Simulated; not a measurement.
# OH on AlNi (100), part 4 of 4

The task, for AlNi: prepare the clean (100) slab, then compare the adsorption sites of OH.

DFT PBE+D3(BJ), scalar-relativistic, plane waves, PAW. Earlier steps stand in the parts before.

### Step 6. Start: OH, hollow over Ni

input.yaml reads:

```yaml
crystal:
  lattice:
    - [5.714846009, 0.0, 0.0]
    - [0.0, 5.714846009, 0.0]
    - [0.0, 0.0, 27.0235575113]
  atoms:
    - { symbol: Ni, position: [0.25, 0.25, 0.3145403782] }
    - { symbol: Ni, position: [0.25, 0.75, 0.3145403782] }
    - { symbol: Ni, position: [0.75, 0.25, 0.3145403782] }
    - { symbol: Ni, position: [0.75, 0.75, 0.3145403782] }
    - { symbol: Al, position: [0.0, 0.0, 0.3674094907] }
    - { symbol: Al, position: [0.0, 0.5, 0.3674094907] }
    - { symbol: Al, position: [0.5, 0.0, 0.3674094907] }
    - { symbol: Al, position: [0.5, 0.5, 0.3674094907] }
    - { symbol: Ni, position: [0.25, 0.25, 0.4202786032] }
    - { symbol: Ni, position: [0.25, 0.75, 0.4202786032] }
    - { symbol: Ni, position: [0.75, 0.25, 0.4202786032] }
    - { symbol: Ni, position: [0.75, 0.75, 0.4202786032] }
    - { symbol: Al, position: [0.0, 0.0, 0.4737101061] }
    - { symbol: Al, position: [0.0, 0.5, 0.4737101061] }
    - { symbol: Al, position: [0.5, 0.0, 0.4737101061] }
    - { symbol: Al, position: [0.5, 0.5, 0.4737101061] }
    - { symbol: Ni, position: [0.25, 0.25, 0.5285464864] }
    - { symbol: Ni, position: [0.25, 0.75, 0.5285464864] }
    - { symbol: Ni, position: [0.75, 0.25, 0.5285464864] }
    - { symbol: Ni, position: [0.75, 0.75, 0.5285464864] }
    - { symbol: Al, position: [0.0, 0.0, 0.5793398388] }
    - { symbol: Al, position: [0.0, 0.5, 0.5793398388] }
    - { symbol: Al, position: [0.5, 0.0, 0.5793398388] }
    - { symbol: Al, position: [0.5, 0.5, 0.5793398388] }
    - { symbol: O, position: [0.25, 0.25, 0.599322404] }
    - { symbol: H, position: [0.2881181011, 0.308703063, 0.6318865844] }
basis:
  ecutwfc: 420
kpoints:
  mp_grid: { grid: [5, 5, 1] }
hamiltonian:
  xc: pbe
  dispersion: d3bj
scf:
  occupations: { method: gaussian, width: 0.1 }
output:
  forces: true
  eigenvalues: true
  write_density: true
  write_potential: true
  elf: true
  volumetric_format: npy
relax:
  adjacent_minimum: "off"
  f_tol: 0.03
  max_steps: 70
  constraints: [{ sites: [0, 1, 2, 3, 4, 5, 6, 7, 8, 9, 10, 11] }]
efield:
  axis: 3
  dipole_correction: true
```

On the command line:

```console
$ dft run input.yaml --threads 8 --pin off --max-ram 22528MiB --backend cpu --events-out ev --progress --plain --runs-dir out
```

Standard output:

```text
Warning: RAYON_NUM_THREADS=8 ignored (pool sized by the plan → 8); use --threads N
Engine: dft, x86_64-unknown-linux-gnu
Pseudopotentials: kind: paw
Pseudopotential: Ni, paw, valence charge 18, recommended cutoff 420 eV (normal), Ni.paw
Pseudopotential: Al, paw, valence charge 3, recommended cutoff 420 eV (normal), Al.paw
Pseudopotential: O, paw, valence charge 6, recommended cutoff 420 eV (normal), O.paw
Pseudopotential: H, paw, valence charge 1, recommended cutoff 420 eV (normal), H.paw
Functional definition: PBE
  parameter kappa = 0.804
  parameter beta = 0.06672455060314922
  exchange = pbe_x(kappa = kappa, mu = beta*pi^2/3)
  correlation = pbe_c(beta = beta)
Crystal: 26 atoms, lattice volume = 882.575 Å³
Basis set: ecut = 420 eV, 17343 PW (Γ), exchange–correlation on 80×80×384 points (8 copies of the dense FFT grid, shifted against one another)
Bands: 156, of which v1, the nominal top of the filled ones, is band 130 counted from 1 (129 counted from 0)
Symmetry: 1 space group operations
Space group: P1 (ITA 1), of the structure as read, at distance tolerance 9.6e-5 Å
k-points: 13 of 25 (time reversal used)
Non-local potential: Ni, projectors of the file, l = 0: 3, l = 1: 2, l = 2: 3, l = 3: 1
Non-local potential: Al, projectors of the file, l = 0: 2, l = 1: 2, l = 2: 1
Non-local potential: O, projectors of the file, l = 0: 2, l = 1: 2, l = 2: 1
Non-local potential: H, projectors of the file, l = 0: 2, l = 1: 1
PAW form: soft (Blöchl's): semilocal exchange-correlation on the pseudo side does not see the compensation charge
PAW one-centre angular grid: Ni, 590 points (default); XC on 64 Gauss nodes
PAW one-centre angular grid: Al, 110 points (default); XC on 64 Gauss nodes
PAW one-centre angular grid: O, 110 points (default); XC on 64 Gauss nodes
PAW one-centre angular grid: H, 110 points (default); XC on 64 Gauss nodes
Initial density: superposition of atomic densities (neutral atoms: chi_scale 0, normalization atom), corrected by the library's trained network
Initial wavefunctions: pseudopotential atomic-orbital guess
Functional: x = pbe(κ = 0.804, μ = 0.2195149727645171), c = pbe(β = 0.06672455060314922)
SCF iter   1: F=—  HF=-77122.521974 eV  |F-HF|=—  |Δ(HF+E_count)|=         —  Δρ=6.28e-3  dr2=2.65e0  ethr=1.77e-3  p=0.144 e·Å  D=2.96e-2 V/Å  ΔV_dip=-0.80 eV  dr2_dipole=8.78e-1  V_vac-E_F(+/−)=3.85/4.65 eV  ⟨swp⟩=9.4  Hψ=10359  notcnv=0  defer=45
efield: sawtooth ramp at fractional position 0.9232 (placed from the atoms, in the widest stretch of the axis that holds none; the zero of the levels goes with the place), width 0.1000; the density the first Hamiltonian is built on has a dipole p = 0.144 e·Å; the dipole correction subtracts the counter field D = 2.96e-2 V/Å, which shifts the + side's vacuum level by -0.80 eV against the − side's; the planar-averaged density in the ramp window peaks in size at 8.4e-6 e/Å³
preconditioner: auto → LDOS  [metal: Δε(μ)=0.038 eV  Ē_g=6.115 eV  σ=0.100 eV  W_gap=0.21  n_scr=150 (ndim 8)  ℏωp=16.0 eV  f_vac=0.597  D(μ)=12.83/eV (n_scr^D=68)  β→1.0]
SCF iter   2: F=—  HF=-77122.444915 eV  |F-HF|=—  |Δ(HF+E_count)|=   7.71e-2  Δρ=5.36e-3  dr2=2.26e-1  ethr=1.03e-3  p=0.193 e·Å  D=3.95e-2 V/Å  ΔV_dip=-1.07 eV  dr2_dipole=5.01e-3  V_vac-E_F(+/−)=3.53/4.60 eV  ⟨swp⟩=2.0  Hψ=2424  notcnv=0  defer=240
SCF iter   3: F=—  HF=-77122.446756 eV  |F-HF|=—  |Δ(HF+E_count)|=   1.84e-3  Δρ=4.86e-3  dr2=1.42e-1  ethr=8.71e-5  p=0.190 e·Å  D=3.89e-2 V/Å  ΔV_dip=-1.05 eV  dr2_dipole=1.03e-4  V_vac-E_F(+/−)=3.56/4.61 eV  ⟨swp⟩=2.0  Hψ=2839  notcnv=0  defer=240
SCF iter   4: F=—  HF=-77122.434029 eV  |F-HF|=—  |Δ(HF+E_count)|=   1.27e-2  Δρ=6.69e-4  dr2=3.92e-3  ethr=5.47e-5  p=0.192 e·Å  D=3.93e-2 V/Å  ΔV_dip=-1.06 eV  dr2_dipole=1.27e-6  V_vac-E_F(+/−)=3.55/4.61 eV  ⟨swp⟩=2.3  Hψ=2808  notcnv=0  defer=240
SCF iter   5: F=—  HF=-77122.433930 eV  |F-HF|=—  |Δ(HF+E_count)|=   9.83e-5  Δρ=3.28e-4  dr2=9.70e-4  ethr=1.51e-6  p=0.193 e·Å  D=3.95e-2 V/Å  ΔV_dip=-1.07 eV  dr2_dipole=8.87e-6  V_vac-E_F(+/−)=3.54/4.61 eV  ⟨swp⟩=3.0  Hψ=3501  notcnv=0  defer=203
SCF iter   6: F=—  HF=-77122.434056 eV  |F-HF|=—  |Δ(HF+E_count)|=   1.26e-4  Δρ=2.73e-4  dr2=5.26e-4  ethr=3.75e-7  p=0.194 e·Å  D=3.97e-2 V/Å  ΔV_dip=-1.07 eV  dr2_dipole=1.04e-8  V_vac-E_F(+/−)=3.54/4.61 eV  ⟨swp⟩=2.0  Hψ=2356  notcnv=0  defer=203
SCF iter   7: F=—  HF=-77122.434072 eV  |F-HF|=—  |Δ(HF+E_count)|=   1.55e-5  Δρ=1.55e-4  dr2=1.72e-4  ethr=2.03e-7  p=0.194 e·Å  D=3.98e-2 V/Å  ΔV_dip=-1.08 eV  dr2_dipole=1.14e-6  V_vac-E_F(+/−)=3.54/4.61 eV  ⟨swp⟩=1.5  Hψ=1826  notcnv=0  defer=203
SCF iter   8: F=-77122.434106 eV  HF=-77122.434102 eV  |F-HF|=3.79e-6  |Δ(HF+E_count)|=   2.99e-5  Δρ=4.96e-5  dr2=1.55e-5  ethr=8.69e-9  p=0.195 e·Å  D=4.00e-2 V/Å  ΔV_dip=-1.08 eV  dr2_dipole=5.27e-7  V_vac-E_F(+/−)=3.53/4.61 eV  ⟨swp⟩=27.5  Hψ=23986  notcnv=0
SCF 1 converged in 8 iterations: F = -77122.434106 eV  dr2 = 1.55e-5
relax step   1: F+E_penalty+E_count = -77122.43410551 eV  Δ(F+E_penalty+E_count) = +0.000e0 eV  max|allowed force component| = 3.264e0 eV/Å  Δτ_max = 0.0000 Å  (8 SCF iters, dr2 threshold 2.25e-5 eV, accepted)
[... from here on, the SCF cycles and remarks between the steps are left out, and one step in 2 is shown ...]
relax step   2: F+E_penalty+E_count = -77123.14343799 eV  Δ(F+E_penalty+E_count) = -7.093e-1 eV  max|allowed force component| = 2.985e0 eV/Å  Δτ_max = 0.1589 Å  (6 SCF iters, dr2 threshold 1.00e-4 eV, accepted)
relax step   4: F+E_penalty+E_count = -77124.32833593 eV  Δ(F+E_penalty+E_count) = -4.476e-1 eV  max|allowed force component| = 6.401e-1 eV/Å  Δτ_max = 0.1949 Å  (7 SCF iters, dr2 threshold 1.00e-4 eV, accepted)
relax step   6: F+E_penalty+E_count = -77124.66888364 eV  Δ(F+E_penalty+E_count) = -1.225e-1 eV  max|allowed force component| = 3.168e-1 eV/Å  Δτ_max = 0.2000 Å  (7 SCF iters, dr2 threshold 1.47e-5 eV, accepted)
relax step   8: F+E_penalty+E_count = -77124.96433197 eV  Δ(F+E_penalty+E_count) = -1.589e-1 eV  max|allowed force component| = 6.012e-1 eV/Å  Δτ_max = 0.1969 Å  (6 SCF iters, dr2 threshold 1.00e-4 eV, accepted)
relax step  10: F+E_penalty+E_count = -77125.37455802 eV  Δ(F+E_penalty+E_count) = -2.255e-1 eV  max|allowed force component| = 5.823e-1 eV/Å  Δτ_max = 0.1936 Å  (6 SCF iters, dr2 threshold 1.00e-4 eV, accepted)
relax step  12: F+E_penalty+E_count = -77125.65558963 eV  Δ(F+E_penalty+E_count) = -1.141e-1 eV  max|allowed force component| = 8.280e-1 eV/Å  Δτ_max = 0.2000 Å  (6 SCF iters, dr2 threshold 1.00e-4 eV, accepted)
relax step  14: F+E_penalty+E_count = -77125.84703899 eV  Δ(F+E_penalty+E_count) = -7.854e-2 eV  max|allowed force component| = 3.283e-1 eV/Å  Δτ_max = 0.1594 Å  (6 SCF iters, dr2 threshold 1.00e-4 eV, accepted)
relax step  16: F+E_penalty+E_count = -77125.87680142 eV  Δ(F+E_penalty+E_count) = -8.380e-3 eV  max|allowed force component| = 1.036e0 eV/Å  Δτ_max = 0.1931 Å  (7 SCF iters, dr2 threshold 3.55e-5 eV, accepted)
relax step  18: F+E_penalty+E_count = -77125.90028542 eV  Δ(F+E_penalty+E_count) = -1.908e-3 eV  max|allowed force component| = 2.819e-2 eV/Å  Δτ_max = 0.0197 Å  (6 SCF iters, dr2 threshold 1.74e-6 eV, accepted)
relax step  19: F+E_penalty+E_count = -77125.90028696 eV  Δ(F+E_penalty+E_count) = -1.542e-6 eV  max|allowed force component| = 2.802e-2 eV/Å  Δτ_max = 0.0000 Å  (5 SCF iters, accepted)
SCF converged after 5 iterations
Free energy (F): -77125.900287 eV
Harris-Foulkes:  -77125.900287 eV  (|F-HF|=6.87e-9)
Internal energy: -77125.841598 eV  (E = F + TS)
E sigma→0 (E₀):  -77125.870942 eV
Entropy (-TS):   -0.058689 eV (-2.257 meV/atom)
Fermi energy:    1.917172 eV
Dipole field:    D = 0.036249 V/Å  (p = 0.176799 e·Å, saw-weighted, corrected)
Work function:   Φ+ = 3.6802 eV   Φ− = 4.6598 eV
Levels:          The Fermi level and band energies are counted from a zero that moves with the ramp; work functions are not
--- Per-component energies (eV) ---
  E_band       = -7071.418843
  E_kinetic    = 3904.460529
  E_local      = -432435.249306  (includes V_loc(G=0)·N_el)
  E_nonlocal   = 7840.982944
  E_hartree    = 210930.598102
  E_xc         = -1582.549968
  E_vxc        = -1771.985895  (∫ρ·V_xc dr)
  E_paw        = -25376.009782  (= ΣΔE_a)
  E_vpaw       = -6480.742162  (= ΣTr[D̂ρ^β])
  E_aug_tail   = 0.006766  (compensation charges beyond the density's cutoff)
  E_efield     = 0.003204  (sawtooth field / dipole correction)
  E_vefield    = 9.907259  (∫n·V_field dr)
  E_ewald      = 159600.136150
  E_disp       = -8.220236  (pairwise vdW)
  E_smearing   = -0.058689  (= −TS)
  E_closure    = -0.000000  (closes the sum)
  Σ components = -77125.900287   (vs F -77125.900287, Δ=0.00e0)
--- Forces (eV/Å), atoms counted from 1 ---
  atom   1  Ni    -0.00000085     0.00286406     0.60465246
  atom   2  Ni    -0.00000096    -0.00327090     0.59547839
  atom   3  Ni     0.00000784    -0.01554153     0.53489897
  atom   4  Ni     0.00000920     0.01511351     0.52797851
  atom   5  Al     0.02402862     0.00051919    -0.88855013
  atom   6  Al     0.03345499    -0.00103156    -0.87742369
  atom   7  Al    -0.02399115     0.00052241    -0.88851441
  atom   8  Al    -0.03341884    -0.00103477    -0.87738186
  atom   9  Ni     0.00023159    -0.01243125     0.34758867
  atom  10  Ni     0.00015301     0.01159757     0.40288537
  atom  11  Ni     0.00000494     0.05132583     0.24626027
  atom  12  Ni     0.00009142    -0.05283290     0.26647980
  atom  13  Al    -0.00081050    -0.00043871    -0.00110755
  atom  14  Al    -0.00082752     0.00101553     0.00093290
  atom  15  Al     0.00091302    -0.00022498    -0.00163376
  atom  16  Al     0.00065913     0.00084490     0.00065715
  atom  17  Ni    -0.00026044    -0.00947847     0.02802076
  atom  18  Ni    -0.00017979     0.01484021     0.00420551
  atom  19  Ni    -0.00005535     0.00090746     0.00211947
  atom  20  Ni    -0.00017774     0.00411784     0.00006974
  atom  21  Al    -0.00070063     0.00690633    -0.00693693
  atom  22  Al     0.00299925    -0.00635797    -0.00094038
  atom  23  Al     0.00109718     0.00707349    -0.00512045
  atom  24  Al    -0.00233332    -0.00630255    -0.00140082
  atom  25  O     -0.00040780    -0.00831946     0.00010226
  atom  26  H     -0.00048584    -0.00039217    -0.01331497
  max |Σ_I F_I| component: 8.90e-6 eV/Å
--- Band table (eV; the first three rows and the last of 13) ---
[... 4 lines left out ...]
--- Relaxed structure (19 steps of the walk, 19 accepted, 0 SCFs on fresh bases) ---
  F+E_penalty+E_count = -77125.90028696 eV   max|allowed force component| = 2.802e-2 eV/Å
  atoms:
    - { symbol: Ni, position: [0.25, 0.25, 0.3145403782] }
    - { symbol: Ni, position: [0.25, 0.75, 0.3145403782] }
    - { symbol: Ni, position: [0.75, 0.25, 0.3145403782] }
    - { symbol: Ni, position: [0.75, 0.75, 0.3145403782] }
    - { symbol: Al, position: [0.0, 0.0, 0.3674094907] }
    - { symbol: Al, position: [0.0, 0.5, 0.3674094907] }
    - { symbol: Al, position: [0.5, 0.0, 0.3674094907] }
    - { symbol: Al, position: [0.5, 0.5, 0.3674094907] }
    - { symbol: Ni, position: [0.25, 0.25, 0.42027860320000004] }
    - { symbol: Ni, position: [0.25, 0.75, 0.42027860320000004] }
    - { symbol: Ni, position: [0.75, 0.25, 0.42027860320000004] }
    - { symbol: Ni, position: [0.75, 0.75, 0.42027860320000004] }
    - { symbol: Al, position: [-0.006168581650698505, -0.0001864795715666178, 0.47332503284030375] }
    - { symbol: Al, position: [-0.005350983104373634, 0.4999987989745852, 0.4738489227063528] }
    - { symbol: Al, position: [0.5061791939185755, -0.00019228381812944653, 0.47332628114179237] }
    - { symbol: Al, position: [0.5053683127934436, 0.5000034227694925, 0.473850528133399] }
    - { symbol: Ni, position: [0.25001154433054373, 0.24497841071471113, 0.5230165954923187] }
    - { symbol: Ni, position: [0.250002770657755, 0.7551300177552984, 0.5238924523267903] }
    - { symbol: Ni, position: [0.7500189140823099, 0.245636404113386, 0.5337633159603091] }
    - { symbol: Ni, position: [0.750028640755461, 0.7529437298177918, 0.5337646360447784] }
    - { symbol: Al, position: [0.014920888150613031, -0.0013733218971298646, 0.5805268608629821] }
    - { symbol: Al, position: [0.014137028507429162, 0.4997466898734382, 0.5783052504157422] }
    - { symbol: Al, position: [0.4851194830190393, -0.001389317153348786, 0.5805104884847824] }
    - { symbol: Al, position: [0.4858712240253258, 0.4997477827050029, 0.5783032854309088] }
    - { symbol: O, position: [0.2500806224484599, 0.0014152237352920238, 0.6322267684451526] }
    - { symbol: H, position: [0.25012717203786766, 0.1515942646146664, 0.6498071689243892] }
```

Wall time 8.4 min (8 threads of Intel Xeon Platinum 8488C (Sapphire Rapids), shared host); peak memory 5.2 GiB.

Relaxation path:

| step | energy from step 1 (eV/cell) | largest force component (eV/Å) |
| --- | --- | --- |
| 1 | 0.0000 | 3.2638 |
| 2 | -0.7093 | 2.9847 |
| 3 | -1.4467 | 1.7745 |
| 4 | -1.8942 | 0.6401 |
| 5 | -2.1123 | 0.3363 |
| 6 | -2.2348 | 0.3168 |
| 7 | -2.3714 | 0.4331 |
| 8 | -2.5302 | 0.6012 |
| 9 | -2.7150 | 0.6473 |
| 10 | -2.9405 | 0.5823 |
| 11 | -3.1074 | 0.4921 |
| 12 | -3.2215 | 0.8280 |
| 13 | -3.3344 | 0.6861 |
| 14 | -3.4129 | 0.3283 |
| 15 | -3.4343 | 0.3936 |
| 16 | -3.4427 | 1.0356 |
| 17 | -3.4643 | 0.1667 |
| 18 | -3.4662 | 0.0282 |
| 19 | -3.4662 | 0.0280 |

Step 1 is the start.

This gives work function 3.68 eV (top face), 4.66 eV (bottom face); dipole along +c 0.177 e·Å per cell.

Plane-averaged electrostatic potential energy of an electron across the slab, counted from the Fermi level:

z (Å), V (eV) and a bar:
```
     2.53       4.66 ##############################
     3.10       4.66 ##############################
     3.38       4.66 ##############################
     3.94       4.66 ##############################
     4.22       4.66 ##############################
     4.79       4.66 ##############################
     5.07       4.65 ##############################
     5.63       4.63 ##############################
     5.91       4.61 ##############################
     6.47       4.46 ##############################
     6.76       4.27 #############################
     7.32       3.14 ###########################
     7.60       1.52 #########################
     8.16      -8.83 #######
     8.44     -12.28 #
     9.01      -8.22 ########
     9.29      -6.00 ############
     9.85      -5.70 ############
    10.13      -5.90 ############
    10.70      -7.33 ##########
    10.98     -10.60 ####
    11.54     -12.77 
    11.82      -9.35 ######
    12.39      -6.13 ############
    12.67      -5.96 ############
    13.23      -6.16 ############
    13.51      -6.52 ###########
    14.07     -11.99 ##
    14.36     -13.00 
    14.92      -8.37 ########
    15.20      -6.91 ##########
    15.76      -6.02 ############
    16.05      -5.63 #############
    16.61      -1.37 ####################
    16.89      -0.31 ######################
    17.45       1.07 ########################
    17.73       2.35 ##########################
    18.30       3.47 ############################
    18.58       3.59 ############################
    19.14       3.66 ############################
    19.42       3.67 ############################
    19.99       3.68 ############################
    20.27       3.68 ############################
    20.83       3.68 ############################
    21.11       3.68 ############################
    21.68       3.68 ############################
    21.96       3.68 ############################
    22.52       3.68 ############################
    22.80       3.68 ############################
    23.36       3.68 ############################
```

Density in a lattice plane of the grid's cell (edges 5.71 and 27.02 Å, at 0.250 of the third edge), which holds Ni and O and H.

Values in e/Å³, 12 rows by 6 columns:
```
0.00 0.00 0.00 0.00 0.00 0.00
0.00 0.00 0.00 0.00 0.00 0.00
0.00 0.00 0.00 0.00 0.00 0.00
0.41 0.31 0.02 0.01 0.01 0.06
0.24 0.15 0.17 0.24 0.17 0.15
0.25 1.30 1.06 0.24 0.94 1.14
0.23 8.54 9.24 0.25 9.24 8.54
0.23 2.28 2.35 0.24 2.35 2.28
0.01 0.02 0.02 0.01 0.02 0.02
0.00 0.00 0.00 0.00 0.00 0.00
0.00 0.00 0.00 0.00 0.00 0.00
0.00 0.00 0.00 0.00 0.00 0.00
```
Columns run along the first of these edges and rows up along the second, over one cell in 6 and 12 even steps from the bottom left corner. Atoms in the plane (fractional): Ni at (0.25, 0.31), Ni at (0.75, 0.31), Ni at (0.25, 0.42), Ni at (0.75, 0.42), Ni at (0.24, 0.52), Ni at (0.76, 0.52), O at (0.00, 0.63), H at (0.15, 0.65).

ELF in the same plane.

Values, 12 rows by 6 columns:
```
0.00 0.00 0.00 0.00 0.00 0.00
0.00 0.00 0.00 0.00 0.00 0.00
0.00 0.00 0.00 0.00 0.00 0.00
0.65 0.90 0.08 0.31 0.02 0.49
0.28 0.22 0.47 0.74 0.49 0.27
0.42 0.23 0.20 0.43 0.20 0.22
0.35 0.36 0.36 0.33 0.36 0.36
0.41 0.26 0.26 0.40 0.26 0.26
0.10 0.08 0.08 0.11 0.08 0.08
0.00 0.00 0.00 0.00 0.00 0.00
0.00 0.00 0.00 0.00 0.00 0.00
0.00 0.00 0.00 0.00 0.00 0.00
```
Columns run along the first of these edges and rows up along the second, over one cell in 6 and 12 even steps from the bottom left corner. Atoms in the plane (fractional): Ni at (0.25, 0.31), Ni at (0.75, 0.31), Ni at (0.25, 0.42), Ni at (0.75, 0.42), Ni at (0.24, 0.52), Ni at (0.76, 0.52), O at (0.00, 0.63), H at (0.15, 0.65).

Both are smooth fields of the valence electrons: close to the nuclei they are not physical.

Outside the cores ELF peaks at 0.98 at H; 0.89 beside O, off the lines to its neighbours, 0.7 Å from O; 0.87 on the O–Al line, 0.7 Å from O.

### Step 7. OH: energies by site

The adsorption energy counts from the clean slab and the free OH (-580.221 eV, from a separate run in a box, with its spin free); negative means bound. Places are fractions of a and b; there is one adsorbate per 32.7 Å². Heights count from the highest slab atom, and bonded means within 1.25 times the sum of covalent radii.

```csv
start,ends at,E_ads (eV),height (Å),shortest contact (Å),"Δφ, top (eV)",Δ dipole (e·Å),in one piece
"top (Al) at (0.00, 0.00)","(0.05, 0.05), 1 bonded",-4.56,1.72,O–Al 1.76,-0.13,+0.015,yes
"bridge (Al-Al) at (0.00, 0.25)","(0.00, 0.25), 2 bonded",-4.96,1.40,O–Al 1.94,-0.39,+0.067,yes
"hollow over Ni at (0.25, 0.25)","(0.25, 0.00), 2 bonded",-4.96,1.40,O–Al 1.94,-0.40,+0.068,yes
```

### Step 8. Summary of results

This closing draws on all 4 parts.

| quantity | value |
| --- | --- |
| clean slab: work function | 4.08 eV (top face), 4.68 eV (bottom face) |
| clean slab: dipole along +c | 0.109 e·Å per cell |
| OH: lowest end | E_ads -4.96 eV, from the bridge (Al-Al) start, 2 bonded, 1.40 Å high |

What this shows: The strongest binding of OH is 4.96 eV, a strong chemical bond; the ends span 0.40 eV. It lowers the work function by 0.39 eV, as a dipole layer with its positive end outwards does. The slab runs have no spin polarisation, while the free adsorbate has its spin; a moment that survived on the surface would lower E_ads. Spin polarisation is off in the runs that give these values; a magnetic solution could lie lower.
